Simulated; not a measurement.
Program: an electronic-structure code.

The input (input.yaml):

```yaml
accuracy: low
crystal:
  lattice:
    - [-11.1032, 0.0, 0.0]
    - [0.0, -7.8989, 0.0]
    - [-3.77162, 0.0, 9.212002]
  atoms:
    - { symbol: Si, position: [0.37766849, 0.35908555, 0.40702978] }
    - { symbol: Si, position: [0.66627054, 0.41614919, 0.34162516] }
    - { symbol: Si, position: [0.63505737, 0.6295226, 0.10984436] }
    - { symbol: Si, position: [0.3400795, 0.60678458, 0.18246253] }
    - { symbol: O, position: [0.00839635, 0.15416153, 0.14107563] }
    - { symbol: O, position: [-0.03241076, 0.81286332, 0.38342631] }
    - { symbol: O, position: [0.67568063, 0.59110668, 0.24507899] }
    - { symbol: O, position: [0.32061814, 0.48404481, 0.05349053] }
    - { symbol: O, position: [0.35039068, 0.43076224, 0.26914909] }
    - { symbol: O, position: [0.66825881, 0.46268527, 0.49309176] }
    - { symbol: O, position: [0.21325753, 0.7108665, 0.28850885] }
    - { symbol: O, position: [0.25762969, 0.1940255, -0.01177248] }
    - { symbol: Si, position: [0.35599928, 0.35938127, 0.92779958] }
    - { symbol: Si, position: [0.64785472, 0.39966807, 0.84031172] }
    - { symbol: Si, position: [0.6246185, 0.62749666, 0.60007841] }
    - { symbol: Si, position: [0.35489556, 0.58163044, 0.67141868] }
    - { symbol: O, position: [0.019061, 0.18140268, 0.66797372] }
    - { symbol: O, position: [-0.02060166, 0.82193155, 0.87741598] }
    - { symbol: O, position: [0.64069444, 0.56084833, 0.73867109] }
    - { symbol: O, position: [0.32715915, 0.50837447, 0.53626695] }
    - { symbol: O, position: [0.34979307, 0.41881709, 0.77012568] }
    - { symbol: O, position: [0.65256065, 0.47671552, 0.989637] }
    - { symbol: O, position: [0.23561384, 0.71006979, 0.75276947] }
    - { symbol: O, position: [0.29428357, 0.19067699, 0.4796047] }
    - { symbol: Si, position: [0.83311921, 0.91132691, 0.44212627] }
    - { symbol: Si, position: [0.11452185, 0.85671456, 0.34744569] }
    - { symbol: Si, position: [0.1524005, 0.06995925, 0.08677282] }
    - { symbol: Si, position: [0.85538367, 0.11727222, 0.1882133] }
    - { symbol: O, position: [0.48113855, 0.69357097, 0.1794484] }
    - { symbol: O, position: [0.52822917, 0.33480613, 0.35471992] }
    - { symbol: O, position: [0.17819738, -0.0011579, 0.22456978] }
    - { symbol: O, position: [0.83567127, 0.0644908, 0.03739035] }
    - { symbol: O, position: [0.80304961, 0.97442075, 0.30493709] }
    - { symbol: O, position: [0.12443947, 0.93976474, 0.49405343] }
    - { symbol: O, position: [0.78079404, 0.28986541, 0.25779597] }
    - { symbol: O, position: [0.73111074, 0.76820977, 0.00392413] }
    - { symbol: Si, position: [0.83839708, 0.91192071, 0.92366185] }
    - { symbol: Si, position: [0.13267662, 0.86146606, 0.83532941] }
    - { symbol: Si, position: [0.16125355, 0.08695656, 0.57464684] }
    - { symbol: Si, position: [0.86900431, 0.14505532, 0.67960909] }
    - { symbol: O, position: [0.48471054, 0.69753021, 0.60777753] }
    - { symbol: O, position: [0.51264742, 0.29579036, 0.88754091] }
    - { symbol: O, position: [0.17852426, 0.00619255, 0.71513014] }
    - { symbol: O, position: [0.85471378, 0.09498757, 0.53007209] }
    - { symbol: O, position: [0.80290398, 0.9864253, 0.79573623] }
    - { symbol: O, position: [0.15301118, 0.91202412, 0.97981642] }
    - { symbol: O, position: [0.77695479, 0.29924952, 0.75444501] }
    - { symbol: O, position: [0.72663009, 0.78039125, 0.52449239] }
    - { symbol: O, position: [0.40011062, 0.7171888, 1.01013464], spin: 1.0 }
magnetization:
  spin_polarized: true
basis:
  ecutwfc: 420.0
kpoints:
  mp_grid: { grid: [1, 1, 1] }
hamiltonian:
  xc: lda
  pseudopotentials: { kind: paw, paw: { folder: soft_1 } }
scf:
  occupations: { method: fermi_dirac, width: 0.05 }
  lower_state_search: "off"
  max_iter: 50
md:
  timestep: 1
  n_steps: 25
  ensemble: nve
  temperature: 840.0
  initial_velocities: maxwell_boltzmann
  seed: 827534
  friction: 0.02
  temperature_schedule: [{ n_steps: 10, end_temperature: 100.0 }]
```

Run as:

```bash
$ dft run input.yaml --threads 4 --pin off --max-ram 10240MiB --backend cpu --events-out ev --progress --plain --runs-dir out
```

What happens when this is run?

The input was rejected before any iteration.

```
Error: invalid value for `md.friction`: only applies to ensemble: nvt_langevin or npt_langevin — drop it or switch ensemble
```

Timing: the LDA dynamics run behind this (49 atoms in its input) lasted 0.02 s of wall time on 4 threads of Arm Neoverse V2. The host was shared, and the program was a development build.
